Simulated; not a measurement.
# C2H4ClSn radical: Born-Oppenheimer dynamics

Aim: follow C2H4ClSn radical for 50 steps with a Langevin thermostat (300 K) and see how far bonds stretch and how energy moves between motion and potential.

The runs use an electronic-structure code, Gaussian basis; revPBE/def2-SVP with D4 dispersion.

## (1) The relaxed structure

The structure was relaxed beforehand with PBE0-D4 in a triple-zeta def2 set. Sn takes the def2 core potential; no spin-orbit term is included.

SMILES `C=[CH][SnH][Cl]`, 8 atoms, charge 0, spin multiplicity 2.

Atoms are counted from 1 here; the program's logs count them from 0.

Bond lengths: C1–C2 1.327 Å, C1–H5 1.088 Å, C1–H6 1.086 Å, C2–Sn3 2.132 Å, C2–H7 1.088 Å, Sn3–Cl4 2.352 Å, Sn3–H8 1.729 Å. Angles: C2–C1–H5 121.4°, C2–C1–H6 122.2°, H5–C1–H6 116.4°, C1–C2–Sn3 121.9°, C1–C2–H7 120.4°, Sn3–C2–H7 117.6°, C2–Sn3–Cl4 103.8°, C2–Sn3–H8 112.9°, Cl4–Sn3–H8 105.2°.

## (2) The run

in.yaml reads:

```yaml
crystal:
  periodic: [false, false, false]
  atoms:
    - {symbol: C, position_ang: [-0.279895, 1.252046, 0.473892]}
    - {symbol: C, position_ang: [0.699902, 0.465875, 0.045156]}
    - {symbol: Sn, position_ang: [0.312266, -1.334475, -1.028632]}
    - {symbol: Cl, position_ang: [-2.008322, -1.639182, -0.791847]}
    - {symbol: H, position_ang: [-0.072488, 2.170846, 1.017888]}
    - {symbol: H, position_ang: [-1.326854, 1.009496, 0.315868]}
    - {symbol: H, position_ang: [1.739116, 0.744108, 0.204728]}
    - {symbol: H, position_ang: [1.028474, -2.725913, -0.292854]}
basis:
  gaussian: {orbitals: def2-SVP}
magnetization: {spin_polarized: true, initial_magnetization: 1}
hamiltonian: {xc: {name: revPBE}, dispersion: d4}
md: {timestep: 2 fs, n_steps: 50, ensemble: nvt_langevin, temperature: 300, initial_velocities: maxwell_boltzmann, friction: 0.01, seed: 619}
```

The run is started by

```console
$ dft run in.yaml --threads 4 --pin off --events-out ev --progress --plain --max-ram 10444MiB
```

Log:

```text
Functional definition: revPBE
  name "revPBE"
  cite "Zhang & Yang, Phys. Rev. Lett. 80, 890 (1998) doi:10.1103/PhysRevLett.80.890"
  cite "Perdew, Burke & Ernzerhof, Phys. Rev. Lett. 77, 3865 (1996) doi:10.1103/PhysRevLett.77.3865"
  parameter kappa = 1.245
  parameter beta = 0.06672455060314922
  exchange = pbe_x(kappa = kappa, mu = beta*pi^2/3)
  correlation = pbe_c(beta = beta)
1034 factors; their error is unknown
mean field evaluation 1: about -20470.6416 eV, gradient 4.8e1 eV
mean field evaluation 2: about -20308.8320 eV, gradient 1.3e2 eV
mean field evaluation 4: about -20484.5439 eV, gradient 1.2e1 eV
mean field evaluation 8: about -20485.4607 eV, gradient 1.4e-1 eV
mean field evaluation 16: about -20485.4199 eV, gradient 1.2e-3 eV
mean field -20485.41985419 eV, -752.8252941251 hartree, gradient 3.5e-5 eV, S^2 0.751554; 0 other end points of the search recorded, 0 dependent functions left out
the calculation of the forces begins
reference -20485.41990029 eV, -752.8252958195 hartree; 28, 27 occupied and 64, 65 virtual orbitals, 1034 factors
md step     0: t =     0.00 fs  T =   262.5 K  F+E_penalty+E_count = -20485.95440220 eV  E_kin = 0.271446 eV  (34 SCF iters)
these checks for a lower state are left out or cut short: starts, cluster_reference, orbital_swaps, neighbouring_geometries, increment
1034 factors; their error is unknown
mean field -20485.30236369 eV, -752.8209764289 hartree, gradient 2.5e-5 eV, S^2 0.751509; 0 other end points of the search recorded, 0 dependent functions left out
the calculation of the forces begins
reference -20485.30240975 eV, -752.8209781218 hartree; 28, 27 occupied and 64, 65 virtual orbitals, 1034 factors
md step     1: t =     2.00 fs  T =   235.5 K  F+E_penalty+E_count = -20485.83671400 eV  E_kin = 0.243514 eV  (35 SCF iters, 5 dispersion substeps)
these checks for a lower state are left out or cut short: starts, cluster_reference, orbital_swaps, neighbouring_geometries, increment
1034 factors; their error is unknown
mean field evaluation 32: about -20485.3445 eV, gradient 1.2e-4 eV
mean field -20485.34453173 eV, -752.8225260757 hartree, gradient 2.6e-5 eV, S^2 0.751537; 0 other end points of the search recorded, 0 dependent functions left out
the calculation of the forces begins
reference -20485.34457805 eV, -752.8225277781 hartree; 28, 27 occupied and 64, 65 virtual orbitals, 1034 factors
md step     2: t =     4.00 fs  T =   268.6 K  F+E_penalty+E_count = -20485.87792764 eV  E_kin = 0.277738 eV  (33 SCF iters, 5 dispersion substeps)
[... from here on, the SCF cycles and remarks between the steps are left out ...]
md step     3: t =     6.00 fs  T =   268.3 K  F+E_penalty+E_count = -20485.85528561 eV  E_kin = 0.277436 eV  (34 SCF iters, 5 dispersion substeps)
md step     4: t =     8.00 fs  T =   172.8 K  F+E_penalty+E_count = -20485.77219908 eV  E_kin = 0.178691 eV  (34 SCF iters, 5 dispersion substeps)
md step     5: t =    10.00 fs  T =   235.4 K  F+E_penalty+E_count = -20485.84641121 eV  E_kin = 0.243459 eV  (34 SCF iters, 5 dispersion substeps)
md step     6: t =    12.00 fs  T =   175.5 K  F+E_penalty+E_count = -20485.77625494 eV  E_kin = 0.181481 eV  (33 SCF iters, 5 dispersion substeps)
md step     7: t =    14.00 fs  T =   165.7 K  F+E_penalty+E_count = -20485.80108656 eV  E_kin = 0.171387 eV  (35 SCF iters, 5 dispersion substeps)
md step     8: t =    16.00 fs  T =   167.1 K  F+E_penalty+E_count = -20485.80264175 eV  E_kin = 0.172833 eV  (34 SCF iters, 5 dispersion substeps)
md step     9: t =    18.00 fs  T =   132.5 K  F+E_penalty+E_count = -20485.76561874 eV  E_kin = 0.137019 eV  (34 SCF iters, 5 dispersion substeps)
md step    10: t =    20.00 fs  T =   170.4 K  F+E_penalty+E_count = -20485.82080722 eV  E_kin = 0.176168 eV  (34 SCF iters, 5 dispersion substeps)
md step    11: t =    22.00 fs  T =   143.6 K  F+E_penalty+E_count = -20485.81955412 eV  E_kin = 0.148508 eV  (34 SCF iters, 5 dispersion substeps)
md step    12: t =    24.00 fs  T =   140.5 K  F+E_penalty+E_count = -20485.78935052 eV  E_kin = 0.145247 eV  (35 SCF iters, 5 dispersion substeps)
md step    13: t =    26.00 fs  T =   161.4 K  F+E_penalty+E_count = -20485.81075479 eV  E_kin = 0.166884 eV  (35 SCF iters, 5 dispersion substeps)
md step    14: t =    28.00 fs  T =   167.3 K  F+E_penalty+E_count = -20485.81283621 eV  E_kin = 0.173033 eV  (37 SCF iters, 5 dispersion substeps)
md step    15: t =    30.00 fs  T =   207.0 K  F+E_penalty+E_count = -20485.83062984 eV  E_kin = 0.214065 eV  (36 SCF iters, 5 dispersion substeps)
md step    16: t =    32.00 fs  T =   230.1 K  F+E_penalty+E_count = -20485.85647699 eV  E_kin = 0.237976 eV  (37 SCF iters, 5 dispersion substeps)
md step    17: t =    34.00 fs  T =   283.8 K  F+E_penalty+E_count = -20485.89422585 eV  E_kin = 0.293427 eV  (36 SCF iters, 5 dispersion substeps)
md step    18: t =    36.00 fs  T =   275.7 K  F+E_penalty+E_count = -20485.89625661 eV  E_kin = 0.285080 eV  (35 SCF iters, 5 dispersion substeps)
md step    19: t =    38.00 fs  T =   294.8 K  F+E_penalty+E_count = -20485.89298820 eV  E_kin = 0.304839 eV  (34 SCF iters, 5 dispersion substeps)
md step    20: t =    40.00 fs  T =   263.9 K  F+E_penalty+E_count = -20485.87128877 eV  E_kin = 0.272892 eV  (35 SCF iters, 5 dispersion substeps)
md step    21: t =    42.00 fs  T =   231.9 K  F+E_penalty+E_count = -20485.84418445 eV  E_kin = 0.239823 eV  (34 SCF iters, 5 dispersion substeps)
md step    22: t =    44.00 fs  T =   189.1 K  F+E_penalty+E_count = -20485.83098473 eV  E_kin = 0.195552 eV  (36 SCF iters, 5 dispersion substeps)
md step    23: t =    46.00 fs  T =   134.3 K  F+E_penalty+E_count = -20485.79669177 eV  E_kin = 0.138906 eV  (34 SCF iters, 5 dispersion substeps)
md step    24: t =    48.00 fs  T =   156.8 K  F+E_penalty+E_count = -20485.81561427 eV  E_kin = 0.162135 eV  (36 SCF iters, 5 dispersion substeps)
md step    25: t =    50.00 fs  T =   167.9 K  F+E_penalty+E_count = -20485.82844664 eV  E_kin = 0.173582 eV  (36 SCF iters, 5 dispersion substeps)
md step    26: t =    52.00 fs  T =   218.7 K  F+E_penalty+E_count = -20485.84066328 eV  E_kin = 0.226143 eV  (37 SCF iters, 5 dispersion substeps)
md step    27: t =    54.00 fs  T =   192.8 K  F+E_penalty+E_count = -20485.84733936 eV  E_kin = 0.199369 eV  (35 SCF iters, 5 dispersion substeps)
md step    28: t =    56.00 fs  T =   199.4 K  F+E_penalty+E_count = -20485.85333369 eV  E_kin = 0.206212 eV  (34 SCF iters, 5 dispersion substeps)
md step    29: t =    58.00 fs  T =   197.0 K  F+E_penalty+E_count = -20485.84859491 eV  E_kin = 0.203726 eV  (36 SCF iters, 5 dispersion substeps)
md step    30: t =    60.00 fs  T =   199.6 K  F+E_penalty+E_count = -20485.87357441 eV  E_kin = 0.206415 eV  (35 SCF iters, 5 dispersion substeps)
md step    31: t =    62.00 fs  T =   158.0 K  F+E_penalty+E_count = -20485.84358284 eV  E_kin = 0.163367 eV  (34 SCF iters, 5 dispersion substeps)
md step    32: t =    64.00 fs  T =   145.5 K  F+E_penalty+E_count = -20485.84386068 eV  E_kin = 0.150464 eV  (36 SCF iters, 5 dispersion substeps)
md step    33: t =    66.00 fs  T =   139.6 K  F+E_penalty+E_count = -20485.85622240 eV  E_kin = 0.144339 eV  (35 SCF iters, 5 dispersion substeps)
md step    34: t =    68.00 fs  T =   153.5 K  F+E_penalty+E_count = -20485.87182688 eV  E_kin = 0.158688 eV  (35 SCF iters, 5 dispersion substeps)
md step    35: t =    70.00 fs  T =   224.8 K  F+E_penalty+E_count = -20485.91841828 eV  E_kin = 0.232472 eV  (34 SCF iters, 5 dispersion substeps)
md step    36: t =    72.00 fs  T =   189.4 K  F+E_penalty+E_count = -20485.89741188 eV  E_kin = 0.195899 eV  (35 SCF iters, 5 dispersion substeps)
md step    37: t =    74.00 fs  T =   223.4 K  F+E_penalty+E_count = -20485.92016492 eV  E_kin = 0.231016 eV  (35 SCF iters, 5 dispersion substeps)
md step    38: t =    76.00 fs  T =   195.3 K  F+E_penalty+E_count = -20485.90415274 eV  E_kin = 0.201993 eV  (34 SCF iters, 5 dispersion substeps)
md step    39: t =    78.00 fs  T =   153.7 K  F+E_penalty+E_count = -20485.85172018 eV  E_kin = 0.158947 eV  (37 SCF iters, 5 dispersion substeps)
md step    40: t =    80.00 fs  T =   153.2 K  F+E_penalty+E_count = -20485.87694706 eV  E_kin = 0.158450 eV  (35 SCF iters, 5 dispersion substeps)
md step    41: t =    82.00 fs  T =   124.1 K  F+E_penalty+E_count = -20485.86348918 eV  E_kin = 0.128366 eV  (34 SCF iters, 5 dispersion substeps)
md step    42: t =    84.00 fs  T =   186.0 K  F+E_penalty+E_count = -20485.91886418 eV  E_kin = 0.192322 eV  (36 SCF iters, 5 dispersion substeps)
md step    43: t =    86.00 fs  T =   176.8 K  F+E_penalty+E_count = -20485.91173646 eV  E_kin = 0.182821 eV  (35 SCF iters, 5 dispersion substeps)
md step    44: t =    88.00 fs  T =   171.9 K  F+E_penalty+E_count = -20485.88932549 eV  E_kin = 0.177735 eV  (37 SCF iters, 5 dispersion substeps)
md step    45: t =    90.00 fs  T =   177.8 K  F+E_penalty+E_count = -20485.91430929 eV  E_kin = 0.183892 eV  (36 SCF iters, 5 dispersion substeps)
md step    46: t =    92.00 fs  T =   156.3 K  F+E_penalty+E_count = -20485.87676746 eV  E_kin = 0.161634 eV  (37 SCF iters, 5 dispersion substeps)
md step    47: t =    94.00 fs  T =   184.4 K  F+E_penalty+E_count = -20485.89538610 eV  E_kin = 0.190718 eV  (37 SCF iters, 5 dispersion substeps)
md step    48: t =    96.00 fs  T =   193.9 K  F+E_penalty+E_count = -20485.88033514 eV  E_kin = 0.200507 eV  (34 SCF iters, 5 dispersion substeps)
md step    49: t =    98.00 fs  T =   146.4 K  F+E_penalty+E_count = -20485.85062415 eV  E_kin = 0.151355 eV  (36 SCF iters, 5 dispersion substeps)
these checks for a lower state are left out or cut short: starts, cluster_reference, orbital_swaps, neighbouring_geometries, increment
1034 factors; their error is unknown
mean field evaluation 416: about -20485.3755 eV, gradient 8.7e-4 eV
mean field -20485.37550147 eV, -752.8236641928 hartree, gradient 1.2e-5 eV, S^2 0.751697; 0 other end points of the search recorded, 0 dependent functions left out
the calculation of the forces begins
reference -20485.37554781 eV, -752.8236658958 hartree; 28, 27 occupied and 64, 65 virtual orbitals, 1034 factors
1034 factors; their error is unknown
mean field -20485.37550147 eV, -752.8236641928 hartree, gradient 1.4e-5 eV, S^2 0.751697; 1 other end points of the search recorded, 0 dependent functions left out
the calculation of the forces begins
reference -20485.37554781 eV, -752.8236658958 hartree; 28, 27 occupied and 64, 65 virtual orbitals, 1034 factors
md step    50: t =   100.00 fs  T =   174.8 K  F+E_penalty+E_count = -20485.89922751 eV  E_kin = 0.180762 eV  (33 SCF iters, 5 dispersion substeps)
Total energy: -20485.89927385 eV, -752.8429124728 hartree
Atom 0 at    -0.087784     1.246476     0.700546 Å, force    -1.093317    -0.425311     0.406980 eV/Å
Atom 1 at     0.820707     0.346014     0.303306 Å, force     1.031992    -0.225712    -1.147835 eV/Å
Atom 2 at     0.350818    -1.339408    -1.104310 Å, force     0.051232     0.984605     0.317396 eV/Å
Atom 3 at    -2.018227    -1.424680    -0.836234 Å, force    -0.383403    -0.014274    -0.044889 eV/Å
Atom 4 at     0.181986     2.047152     1.397993 Å, force     0.160667     0.446643     0.019614 eV/Å
Atom 5 at    -1.187922     1.114989     0.525370 Å, force     0.541799     0.021520    -0.033407 eV/Å
Atom 6 at     1.920825     0.567284     0.392365 Å, force    -0.561997    -0.242715     0.286619 eV/Å
Atom 7 at     0.831893    -2.859183    -0.471266 Å, force     0.253027    -0.544756     0.195522 eV/Å
Dipole moment:     0.515693     0.173162    -0.023182 e Å
```

Run time: 57 s. Hardware: 4 threads of Arm Neoverse V2, shared host.

## (3) Frames and traces

One row in 4; energies are counted from the first frame:

| time (fs) | T (K) | potential (meV) | Sn3–H8 (Å) |
| --- | --- | --- | --- |
| 0.0 | 262 | 0.0 | 1.729 |
| 8.0 | 173 | 182.2 | 1.821 |
| 16.0 | 167 | 151.8 | 1.705 |
| 24.0 | 140 | 165.1 | 1.810 |
| 32.0 | 230 | 97.9 | 1.812 |
| 40.0 | 264 | 83.1 | 1.731 |
| 48.0 | 157 | 138.8 | 1.857 |
| 56.0 | 199 | 101.1 | 1.708 |
| 64.0 | 146 | 110.5 | 1.801 |
| 72.0 | 189 | 57.0 | 1.789 |
| 80.0 | 153 | 77.5 | 1.707 |
| 88.0 | 172 | 65.1 | 1.833 |
| 96.0 | 194 | 74.1 | 1.741 |

Positions (Å) and forces (eV/Å) at 100.0 fs:

```xyz
8

C    -0.088    1.246    0.701   -1.093   -0.425    0.407
C     0.821    0.346    0.303    1.032   -0.226   -1.148
Sn    0.351   -1.339   -1.104    0.051    0.985    0.317
Cl   -2.018   -1.425   -0.836   -0.383   -0.014   -0.045
H     0.182    2.047    1.398    0.161    0.447    0.020
H    -1.188    1.115    0.525    0.542    0.022   -0.033
H     1.921    0.567    0.392   -0.562   -0.243    0.287
H     0.832   -2.859   -0.471    0.253   -0.545    0.196
```

## (4) Summary of results

| quantity | value |
| --- | --- |
| length | 50 steps of 2.0 fs |
| temperature, first and last frame | 262, 175 K |
| temperature, second half | mean 177 K, from 124 to 225 K |
| swing of the potential | 189 meV |
| range of Sn3–H8 | 1.698 to 1.857 Å |

In words: From 262 K at the start the temperature swings between 124 and 295 K: with 8 atoms it has no steady value yet; starting near a minimum, about half of the kinetic energy flows into the potential. The first value differs from the one set because the log counts other degrees of freedom than the draw of velocities did. Sn3–H8 swings most, by 0.16 Å; no bond breaks. A run of 100 fs gives no averages.
